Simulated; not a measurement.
# SrCoSe: a trial structure relaxed

The task: take a trial cell of SrCoSe to zero force and stress.

Program: an electronic-structure code. Level of theory: DFT PBE, scalar-relativistic, plane waves, PAW. These are calculated values, not measurements.

1 further run of the same task is left out (it didn't finish).

### Step 1. The structure to begin with

It takes space group Pmmm (No. 47, orthorhombic). Conventional cell: a = 3.955 Å, b = 3.996 Å, c = 4.079 Å, α = 90.00°, β = 90.00°, γ = 90.00°. Sr (site symmetry mmm) is surrounded by 4 Se at 2.81 Å. Co (site symmetry mmm) has 2 Se at 2.04 Å as nearest neighbours. Se (site symmetry mmm) has 2 Co at 2.04 Å and 4 Sr at 2.81 Å as nearest neighbours.

Structure file:

```cif
data_structure
_symmetry_space_group_name_H-M 'P 1'
_symmetry_Int_Tables_number 1
_cell_length_a 3.9550
_cell_length_b 3.9961
_cell_length_c 4.0795
_cell_angle_alpha 90.000
_cell_angle_beta 90.000
_cell_angle_gamma 90.000
_cell_volume 64.47
loop_
_atom_site_label
_atom_site_type_symbol
_atom_site_fract_x
_atom_site_fract_y
_atom_site_fract_z
_atom_site_occupancy
Sr1 Sr 0.00000 0.00000 0.00000 1
Co1 Co 0.50000 0.50000 0.50000 1
Se1 Se 0.50000 0.50000 0.00000 1
```

The cell is invented: species swapped into a database cell of ErCoC (Pmmm, No. 47), with Sr on the Er sites and Se on the C sites. Lengths come from tabulated atomic sizes and are only a guess.

### Step 2. Probe: one point on a coarse mesh

Contents of input.yaml:

```yaml
crystal:
  lattice:
    - [3.95495333, 0.0, 0.0]
    - [0.0, 3.99610537, 0.0]
    - [0.0, 0.0, 4.07948359]
  atoms:
    - { symbol: Sr, position: [0.0, 0.0, 0.0] }
    - { symbol: Co, position: [0.5, 0.5, 0.5], spin: 3.0 }
    - { symbol: Se, position: [0.5, 0.5, 0.0] }
basis:
  ecutwfc: 420
kpoints:
  mp_grid: { grid: [4, 4, 4] }
hamiltonian:
  xc: pbe
scf:
  occupations: { method: gaussian, width: 0.1 }
  lower_state_search: "off"
output:
  forces: true
  stress: true
  eigenvalues: true
  populations: true
magnetization:
  spin_polarized: true
```

Command:

```bash
dft run input.yaml --threads 1 --pin off --max-ram 2560MiB --backend cpu --events-out ev --progress --plain --runs-dir out
```

The log of the run, cut to the lines that bear on the results:

```text
Warning: RAYON_NUM_THREADS=1 ignored (pool sized by the plan → 1); use --threads N
[...]
Pseudopotentials: kind: paw
Pseudopotential: Sr, paw, valence charge 10, recommended cutoff 420 eV (normal), Sr.paw
Pseudopotential: Co, paw, valence charge 17, recommended cutoff 420 eV (normal), Co.paw
Pseudopotential: Se, paw, valence charge 16, recommended cutoff 420 eV (normal), Se.paw
Functional definition: PBE
[...]
Crystal: 3 atoms, lattice volume = 64.474 Å³
Basis set: ecut = 420 eV, 1269 PW (Γ), exchange–correlation on 54×54×60 points (8 copies of the dense FFT grid, shifted against one another)
Bands: 28, of which v1, the nominal top of the filled ones, is band 22 counted from 1 (21 counted from 0)
Symmetry: 8 space group operations
Space group: Pmmm (ITA 47), of the structure as read, at distance tolerance 4.0e-5 Å
Magnetic group: BNS 47.249 (UNI 347), of the structure as read, at distance tolerance 4.0e-5 Å
k-points: 27 of 64
[...]
Starting moments: Σ|m| = 3 μB on 1 of 3 sites
[...]
SCF iter   1: F=—  HF=-14142.165499 eV  |F-HF|=—  |Δ(HF+E_count)|=         —  Δρ=2.19e-1 (↑4.07e-2 ↓2.19e-1)  dr2=2.31e1  dr2_m=8.69e0  M=0.636 μB ∫|m|=1.024 μB  β_m=0.30  ethr=3.10e-3  ⟨swp⟩=6.8  Hψ=7766  notcnv=0
[...]
spin=Collinear: Kerker preconditioning applied to the charge; magnetization (m = ρ↑ − ρ↓) channel mixes plain (no charge-response kernel on spin).
[...]
spin-set hold released at iteration 3 (the charge has settled, or the pull on large starting moments outlasts its swing): the magnetisation degrees of freedom join the quasi-Newton model from the next iteration; the mixer history was flushed
[...]
SCF iter  17: F=-14139.815039 eV  HF=-14139.815039 eV  |F-HF|=1.58e-8  |Δ(HF+E_count)|=   2.42e-9  Δρ=4.46e-6 (↑2.43e-6 ↓4.46e-6)  dr2=1.95e-8  dr2_m=8.65e-10  M=0.830 μB ∫|m|=1.254 μB  ethr=2.33e-10  ⟨swp⟩=10.2  Hψ=6860  notcnv=0
[...]
SCF converged after 17 iterations
Magnetization: 0.8299 μB (21.9149 up, 21.0851 down)
Absolute magnetization: 1.2532 μB (∫|ρ↑−ρ↓|, with the PAW one-centre terms)
Spin contamination: 0.0774 ħ² per cell (⟨S²⟩ above its minimum at these occupations)
Per-site moments (μB) at R_I (Å): [(-0.017130823860697933, 1.1596040830617003), (0.9336637060833206, 0.8413934904375), (0.011911749250608646, 0.8413934904375)]
Free energy (F): -14139.815039 eV
[...]
E sigma→0 (E₀):  -14139.808215 eV
Entropy (-TS):   -0.013648 eV (-4.549 meV/atom)
Fermi energy:    11.208242 eV
[...]
--- Forces (eV/Å), atoms counted from 1 ---
  atom   1  Sr     0.00000000     0.00000000     0.00000000
  atom   2  Co     0.00000000     0.00000000     0.00000000
  atom   3  Se     0.00000000     0.00000000     0.00000000
[...]
--- Stress (GPa, compression-positive) ---
       17.471607       0.000000      -0.000000
        0.000000      17.412744       0.000000
       -0.000000       0.000000      29.398940
  P = ⅓ Tr σ = 21.4278 GPa (214.278 kbar)
--- Band table (eV; the first three rows and the last of 54) ---
[...]
--- Löwdin populations: 3 sites ---
  site symbol       q [e]    m [muB]
     0     Sr      8.4680    -0.0351
     1     Co     16.9556     0.9532
     2     Se     16.7672     0.0710
  spilling = 0.018818 (of n_electrons = 43.000000)
```

Wall time 12 s (1 thread of Intel Xeon Platinum 8488C (Sapphire Rapids), shared host); peak memory 0.52 GiB.

Per atom:

```
atom  moment in the atom's sphere (μB)  Löwdin electrons
 Sr1                             -0.02              8.47
 Co2                              0.93             16.96
 Se3                              0.01             16.77
```

The Löwdin counts miss 0.81 of the 43 electrons, which the atomic orbitals do not span, so they are no charges.

The probe gives pressure 21.4 GPa, largest force 0.00 eV/Å, gap on this mesh none (metal). A cheap, loose relaxation comes first.

### Step 3. Rough relaxation on the coarse mesh

Edit input.yaml of step 2 so:

```diff
@@ -25 +25,6 @@
   spin_polarized: true
+relax:
+  adjacent_minimum: "off"
+  f_tol: 0.04
+  max_steps: 70
+  cell: { stress_tol: 0.4 }
```

Command:

```bash
dft run input.yaml --threads 1 --pin off --max-ram 2560MiB --backend cpu --events-out ev --progress --plain --runs-dir out
```

The log of the run:

```text
Warning: RAYON_NUM_THREADS=1 ignored (pool sized by the plan → 1); use --threads N
Engine: dft, x86_64-unknown-linux-gnu
[... 5 set-up lines as earlier in the session ...]
  parameter kappa = 0.804
  parameter beta = 0.06672455060314922
  exchange = pbe_x(kappa = kappa, mu = beta*pi^2/3)
  correlation = pbe_c(beta = beta)
Crystal: 3 atoms, lattice volume = 64.474 Å³
Basis set: ecut = 420 eV, 1269 PW (Γ), exchange–correlation on 54×54×60 points (8 copies of the dense FFT grid, shifted against one another)
Bands: 28, of which v1, the nominal top of the filled ones, is band 22 counted from 1 (21 counted from 0)
[... 2 set-up lines as earlier in the session ...]
Magnetic group: BNS 47.249 (UNI 347), of the structure as read, at distance tolerance 4.0e-5 Å
k-points: 27 of 64
Non-local potential: Sr, projectors of the file, l = 0: 3, l = 1: 2, l = 2: 2
Non-local potential: Co, projectors of the file, l = 0: 3, l = 1: 2, l = 2: 3, l = 3: 1
Non-local potential: Se, projectors of the file, l = 0: 2, l = 1: 2, l = 2: 3, l = 3: 1
PAW form: soft (Blöchl's): semilocal exchange-correlation on the pseudo side does not see the compensation charge
PAW one-centre angular grid: Sr, 110 points (default); XC on 64 Gauss nodes
PAW one-centre angular grid: Co, 590 points (default); XC on 64 Gauss nodes
PAW one-centre angular grid: Se, 590 points (default); XC on 64 Gauss nodes
Initial density: superposition of atomic densities (chi_scale 0.1, normalization cell, long waves kept (reshape's long-wave potential 0.00 eV rms))
Starting moments: Σ|m| = 3 μB on 1 of 3 sites
Initial wavefunctions: pseudopotential atomic-orbital guess
Functional: x = pbe(κ = 0.804, μ = 0.2195149727645171), c = pbe(β = 0.06672455060314922)
SCF iter   1: F=—  HF=-14142.165499 eV  |F-HF|=—  |Δ(HF+E_count)|=         —  Δρ=2.19e-1 (↑4.07e-2 ↓2.19e-1)  dr2=2.31e1  dr2_m=8.69e0  M=0.636 μB ∫|m|=1.024 μB  β_m=0.30  ethr=3.10e-3  ⟨swp⟩=6.8  Hψ=7766  notcnv=0
preconditioner: auto → Kerker (q_TF=auto, 2.550 Å⁻¹)  [metal: Δε(μ)=0.010 eV  Ē_g=11.857 eV  σ=0.100 eV  W_gap=0.06  n_scr=18 (ndim 8)  ℏωp=22.2 eV  f_vac=0.000  D(μ)=2.72/eV (n_scr^D=26)]
spin=Collinear: Kerker preconditioning applied to the charge; magnetization (m = ρ↑ − ρ↓) channel mixes plain (no charge-response kernel on spin).
SCF iter   2: F=—  HF=-14140.792206 eV  |F-HF|=—  |Δ(HF+E_count)|=    1.37e0  Δρ=1.17e-1 (↑1.17e-1 ↓4.86e-2)  dr2=1.19e1  dr2_m=9.33e-1  M=1.966 μB ∫|m|=2.555 μB  β_m=0.30  ethr=3.10e-3  ⟨swp⟩=3.1  Hψ=3711  notcnv=0  defer=84
SCF iter   3: F=—  HF=-14139.828128 eV  |F-HF|=—  |Δ(HF+E_count)|=   9.64e-1  Δρ=8.34e-2 (↑6.67e-2 ↓8.34e-2)  dr2=1.38e0  dr2_m=3.13e0  M=1.301 μB ∫|m|=1.918 μB  β_m=0.30  ethr=3.10e-3  ⟨swp⟩=2.9  Hψ=3493  notcnv=0  defer=72
Mixer restart at iter 3: flushing history
spin-set hold released at iteration 3 (the charge has settled, or the pull on large starting moments outlasts its swing): the magnetisation degrees of freedom join the quasi-Newton model from the next iteration; the mixer history was flushed
SCF iter   4: F=—  HF=-14139.811889 eV  |F-HF|=—  |Δ(HF+E_count)|=   1.62e-2  Δρ=5.65e-2 (↑5.65e-2 ↓5.17e-2)  dr2=6.40e-1  dr2_m=1.60e0  M=1.300 μB ∫|m|=1.915 μB  β_m=0.65  ethr=3.10e-3  ⟨swp⟩=2.0  Hψ=2036  notcnv=0  defer=75
SCF iter   5: F=—  HF=-14140.395705 eV  |F-HF|=—  |Δ(HF+E_count)|=   5.84e-1  Δρ=9.32e-2 (↑2.33e-2 ↓9.32e-2)  dr2=6.26e0  dr2_m=7.56e-1  M=0.914 μB ∫|m|=1.310 μB  β_m=0.38  ethr=1.49e-3  ⟨swp⟩=3.2  Hψ=3163  notcnv=0  defer=79  recentre
SCF iter   6: F=—  HF=-14139.808456 eV  |F-HF|=—  |Δ(HF+E_count)|=   5.87e-1  Δρ=1.88e-2 (↑1.88e-2 ↓4.86e-3)  dr2=1.35e-1  dr2_m=5.84e-2  M=1.138 μB ∫|m|=1.683 μB  β_m=0.67  ethr=1.49e-3  ⟨swp⟩=3.0  Hψ=3459  notcnv=0  defer=83
SCF iter   7: F=—  HF=-14139.811872 eV  |F-HF|=—  |Δ(HF+E_count)|=   3.42e-3  Δρ=3.46e-3 (↑3.46e-3 ↓1.64e-3)  dr2=8.38e-3  dr2_m=1.87e-3  M=1.010 μB ∫|m|=1.519 μB  β_m=0.83  ethr=3.15e-4  ⟨swp⟩=2.4  Hψ=2630  notcnv=0  defer=74
SCF iter   8: F=—  HF=-14139.815404 eV  |F-HF|=—  |Δ(HF+E_count)|=   3.53e-3  Δρ=5.48e-3 (↑1.22e-3 ↓5.48e-3)  dr2=2.17e-2  dr2_m=3.02e-3  M=0.929 μB ∫|m|=1.425 μB  β_m=0.83  ethr=1.95e-5  ⟨swp⟩=2.0  Hψ=2473  notcnv=0  defer=74
SCF iter   9: F=—  HF=-14139.814510 eV  |F-HF|=—  |Δ(HF+E_count)|=   8.95e-4  Δρ=1.59e-3 (↑8.05e-4 ↓1.59e-3)  dr2=5.87e-4  dr2_m=7.74e-4  M=0.913 μB ∫|m|=1.394 μB  β_m=0.80  ethr=1.95e-5  ⟨swp⟩=2.0  Hψ=1697  notcnv=0  defer=74
SCF iter  10: F=—  HF=-14139.814796 eV  |F-HF|=—  |Δ(HF+E_count)|=   2.87e-4  Δρ=1.41e-3 (↑1.41e-3 ↓3.29e-4)  dr2=1.27e-3  dr2_m=2.25e-4  M=0.898 μB ∫|m|=1.360 μB  β_m=0.90  ethr=1.37e-6  ⟨swp⟩=2.0  Hψ=2443  notcnv=0  defer=74
SCF iter  11: F=—  HF=-14139.814991 eV  |F-HF|=—  |Δ(HF+E_count)|=   1.95e-4  Δρ=8.27e-4 (↑8.27e-4 ↓1.91e-4)  dr2=4.57e-4  dr2_m=9.88e-5  M=0.873 μB ∫|m|=1.317 μB  β_m=0.95  ethr=1.37e-6  ⟨swp⟩=2.0  Hψ=2371  notcnv=0  defer=74
SCF iter  12: F=—  HF=-14139.815103 eV  |F-HF|=—  |Δ(HF+E_count)|=   1.12e-4  Δρ=1.13e-3 (↑3.20e-4 ↓1.13e-3)  dr2=1.01e-3  dr2_m=1.11e-4  M=0.837 μB ∫|m|=1.266 μB  β_m=0.97  ethr=1.06e-6  ⟨swp⟩=2.0  Hψ=2501  notcnv=0  defer=74
SCF iter  13: F=—  HF=-14139.815045 eV  |F-HF|=—  |Δ(HF+E_count)|=   5.81e-5  Δρ=2.82e-4 (↑7.27e-5 ↓2.82e-4)  dr2=5.12e-5  dr2_m=1.18e-5  M=0.832 μB ∫|m|=1.258 μB  β_m=0.99  ethr=1.06e-6  ⟨swp⟩=1.7  Hψ=1676  notcnv=0  defer=74
SCF iter  14: F=—  HF=-14139.815038 eV  |F-HF|=—  |Δ(HF+E_count)|=   6.20e-6  Δρ=5.49e-5 (↑5.21e-5 ↓5.49e-5)  dr2=6.72e-6  dr2_m=4.60e-8  M=0.828 μB ∫|m|=1.252 μB  β_m=0.99  ethr=1.19e-7  ⟨swp⟩=2.0  Hψ=1844  notcnv=0  defer=74
SCF iter  15: F=—  HF=-14139.815039 eV  |F-HF|=—  |Δ(HF+E_count)|=   4.47e-7  Δρ=2.64e-5 (↑1.44e-5 ↓2.64e-5)  dr2=5.58e-7  dr2_m=1.83e-7  M=0.830 μB ∫|m|=1.255 μB  β_m=0.99  ethr=1.56e-8  ⟨swp⟩=2.2  Hψ=1968  notcnv=0  defer=74
SCF iter  16: F=—  HF=-14139.815039 eV  |F-HF|=—  |Δ(HF+E_count)|=   4.53e-8  Δρ=1.27e-5 (↑7.82e-6 ↓1.27e-5)  dr2=2.37e-7  dr2_m=4.30e-9  M=0.830 μB ∫|m|=1.254 μB  β_m=0.99  ethr=1.30e-9  ⟨swp⟩=2.0  Hψ=1995  notcnv=0  defer=74
SCF iter  17: F=-14139.815039 eV  HF=-14139.815039 eV  |F-HF|=1.60e-8  |Δ(HF+E_count)|=   2.50e-9  Δρ=4.49e-6 (↑2.45e-6 ↓4.49e-6)  dr2=1.98e-8  dr2_m=8.73e-10  M=0.830 μB ∫|m|=1.254 μB  ethr=2.33e-10  ⟨swp⟩=10.2  Hψ=6860  notcnv=0
SCF 1 converged in 17 iterations: F = -14139.815039 eV  dr2 = 1.98e-8
relax step   1: F+E_penalty+E_count = -14139.81503891 eV  Δ(F+E_penalty+E_count) = +0.000e0 eV  max|allowed force component| = 6.758e-29 eV/Å  Δτ_max = 0.0000 Å  P = +21.428 GPa  Ω = 64.474 Å³  (17 SCF iters, dr2 threshold 1.00e-7 eV, accepted)
[... from here on, the SCF cycles and remarks between the steps are left out ...]
relax step   2: F+E_penalty+E_count = -14140.63761096 eV  Δ(F+E_penalty+E_count) = -8.226e-1 eV  max|allowed force component| = 3.359e-29 eV/Å  Δτ_max = 0.0000 Å  P = +7.590 GPa  Ω = 74.048 Å³  energy of the carried Pulay correction = -2.802e-3 eV  (13 SCF iters, dr2 threshold 3.00e-7 eV, accepted)
relax step   3: F+E_penalty+E_count = -14140.81650560 eV  Δ(F+E_penalty+E_count) = -1.789e-1 eV  max|allowed force component| = 1.356e-28 eV/Å  Δτ_max = 0.0000 Å  P = +1.608 GPa  Ω = 80.455 Å³  energy of the carried Pulay correction = -4.484e-3 eV  (11 SCF iters, dr2 threshold 3.00e-7 eV, accepted)
relax step   4: F+E_penalty+E_count = -14140.82652407 eV  Δ(F+E_penalty+E_count) = -1.002e-2 eV  max|allowed force component| = 3.366e-29 eV/Å  Δτ_max = 0.0000 Å  P = +0.127 GPa  Ω = 82.337 Å³  energy of the carried Pulay correction = -4.954e-3 eV  (8 SCF iters, dr2 threshold 3.00e-7 eV, accepted)
relax step   5: F+E_penalty+E_count = -14140.85377095 eV  Δ(F+E_penalty+E_count) = -2.725e-2 eV  max|allowed force component| = 1.696e-29 eV/Å  Δτ_max = 0.0000 Å  P = +0.851 GPa  Ω = 82.337 Å³  stress off target by 8.94e-1 GPa  SCF on the basis re-selected at this cell (its energy is not comparable with the rows above)  (13 SCF iters)
relax step   6: F+E_penalty+E_count = -14140.85737577 eV  Δ(F+E_penalty+E_count) = -3.605e-3 eV  max|allowed force component| = 2.630e-31 eV/Å  Δτ_max = 0.0000 Å  P = +0.177 GPa  Ω = 83.529 Å³  energy of the carried Pulay correction = -2.212e-4 eV  (8 SCF iters, dr2 threshold 3.00e-7 eV, accepted)
relax step   7: F+E_penalty+E_count = -14140.85756167 eV  Δ(F+E_penalty+E_count) = -1.859e-4 eV  max|allowed force component| = 3.340e-29 eV/Å  Δτ_max = 0.0000 Å  P = +0.173 GPa  Ω = 83.529 Å³  stress off target by 2.27e-1 GPa  SCF on the basis re-selected at this cell (its energy is not comparable with the rows above)  (8 SCF iters)
basis re-selected at this cell: Δ(F+E_penalty+E_count) = -1.859e-4 eV, ΔP = -0.005 GPa vs the last step (what re-selecting the basis moved, of the pressure what is left beyond the Pulay correction that the steps carried, after the strain that the cell walked since its last selection, with what the two solves' SCF thresholds leave and, on support functions, any second-order correction that the steps lacked; it is no measure of the basis error at this ecutwfc). This SCF's stress stands 2.27e-1 GPa from its target on what of the cell is left free (relax.cell.stress_tol is 4.00e-1 GPa) and its largest allowed force component is 3.34e-29 eV/Å (relax.f_tol is 4.00e-2 eV/Å): within both
SCF converged after 8 iterations
Magnetization: 1.1977 μB (22.0988 up, 20.9012 down)
Absolute magnetization: 1.9472 μB (∫|ρ↑−ρ↓|, with the PAW one-centre terms)
Spin contamination: 0.2044 ħ² per cell (⟨S²⟩ above its minimum at these occupations)
Per-site moments (μB) at R_I (Å): [(-0.03477801867410682, 1.2646348056410164), (1.4379766726814138, 0.9164732222215038), (0.02887697726085874, 0.9164732222215038)]
Free energy (F): -14140.857562 eV
Harris-Foulkes:  -14140.857562 eV  (|F-HF|=1.67e-10)
Internal energy: -14140.849183 eV  (E = F + TS)
E sigma→0 (E₀):  -14140.853373 eV
Entropy (-TS):   -0.008378 eV (-2.793 meV/atom)
Fermi energy:    8.289297 eV
--- Per-component energies (eV) ---
  E_band       = -906.518412
  E_kinetic    = 816.580372
  E_local      = -8146.928863  (includes V_loc(G=0)·N_el)
  E_nonlocal   = 71.469979
  E_hartree    = 3568.834999
  E_xc         = -434.330726
  E_vxc        = -462.443818  (∫ρ·V_xc dr)
  E_paw        = -6128.463240  (= ΣΔE_a)
  E_vpaw       = -322.867554  (= ΣTr[D̂ρ^β])
  E_aug_tail   = -0.000511  (compensation charges beyond the density's cutoff)
  E_ewald      = -3888.011194
  E_smearing   = -0.008378  (= −TS)
  E_closure    = -0.000000  (closes the sum)
  Σ components = -14140.857562   (vs F -14140.857562, Δ=0.00e0)
--- Forces (eV/Å), atoms counted from 1 ---
  atom   1  Sr     0.00000000     0.00000000     0.00000000
  atom   2  Co     0.00000000     0.00000000     0.00000000
  atom   3  Se     0.00000000     0.00000000     0.00000000
  max |Σ_I F_I| component: 5.13e-29 eV/Å
--- Stress (GPa, compression-positive) ---
        0.226808       0.000000       0.000000
        0.000000       0.194476       0.000000
        0.000000      -0.000000       0.096266
  P = ⅓ Tr σ = 0.1725 GPa (1.725 kbar)
--- Band table (eV; the first three rows and the last of 54) ---
  k-point 0 ↑: bands = ["-87.0388", "-50.4107", "-50.3460", "-50.3446", "-39.9914", "-39.9706", "-39.9652", "-39.9638", "-39.9636", "-27.5802", "-9.5883", "-9.5801", "-9.5797", "-5.9415", "4.4432", "5.3392", "5.3459", "5.5881", "6.0538", "6.2364", "6.2369", "6.9664", "7.8598", "9.3062", "11.5306", "11.6908", "12.7906", "12.7968"]
[... 3 lines left out ...]
--- Relaxed structure (5 steps of the walk, 5 accepted, 2 SCFs on fresh bases) ---
  F+E_penalty+E_count = -14140.85756167 eV   max|allowed force component| = 3.340e-29 eV/Å   (the final SCF, on the basis selected at the relaxed cell)
  cell:  # Å, volume = 83.5291 Å³
    - [4.332790280772312, -5.62745951665807e-33, -1.3534396305886496e-33]
    - [-5.686014300951288e-33, 4.3385469288122955, 3.8803651688688975e-17]
    - [-1.396055604793207e-33, 3.9613284845910466e-17, 4.44350653198305]
  atoms:
    - { symbol: Sr, position: [-3.043540883558346e-36, 4.810104300289269e-35, -7.418412301374843e-68] }
    - { symbol: Co, position: [0.5, 0.49999999999999994, 0.49999999999999994] }
    - { symbol: Se, position: [0.5, 0.49999999999999994, 0.0] }
--- Löwdin populations: 3 sites ---
  site symbol       q [e]    m [muB]
     0     Sr      8.5171    -0.0579
     1     Co     16.8572     1.4366
     2     Se     16.8970     0.0995
  spilling = 0.016946 (of n_electrons = 43.000000)
```

It took 40 s on 1 thread of Intel Xeon Platinum 8488C (Sapphire Rapids), shared host; peak memory 0.56 GiB.

Relaxation path:

```csv
step,E - E(step 1) (eV/cell),largest force component (eV/Å),pressure (GPa),volume (Å³)
1,0.0000,0.0000,21.43,64.47
2,-0.8226,0.0000,7.59,74.05
3,-1.0015,0.0000,1.61,80.45
4,-1.0115,0.0000,0.13,82.34
5,-1.0387,0.0000,0.85,82.34
6,-1.0423,0.0000,0.18,83.53
7,-1.0425,0.0000,0.17,83.53
```

Step 1 is the start. Steps 5, 7 each repeat the geometry before them on a plane-wave basis chosen anew, so the energy can jump there without any move.

|  | before | after | change |
| --- | --- | --- | --- |
| a (Å) | 3.955 | 4.333 | +9.6 % |
| b (Å) | 3.996 | 4.339 | +8.6 % |
| c (Å) | 4.079 | 4.444 | +8.9 % |
| volume (Å³/atom) | 21.49 | 27.84 | +29.6 % |
| shortest distance (Å) | 2.040 | 2.222 | +8.9 % |
| space group (0.01 Å) | Pmmm | P4/mmm | changed |

The run keeps the 8 symmetry operations of the start, so it could not have lowered the symmetry.

By site:

```csv
atom,moment in the atom's sphere (μB),Löwdin electrons
Sr1,-0.03,8.52
Co2,1.44,16.86
Se3,0.03,16.90
```

The Löwdin counts miss 0.73 of the 43 electrons, which the atomic orbitals do not span, so they are no charges.

(Part 1 of 2 ends here.)
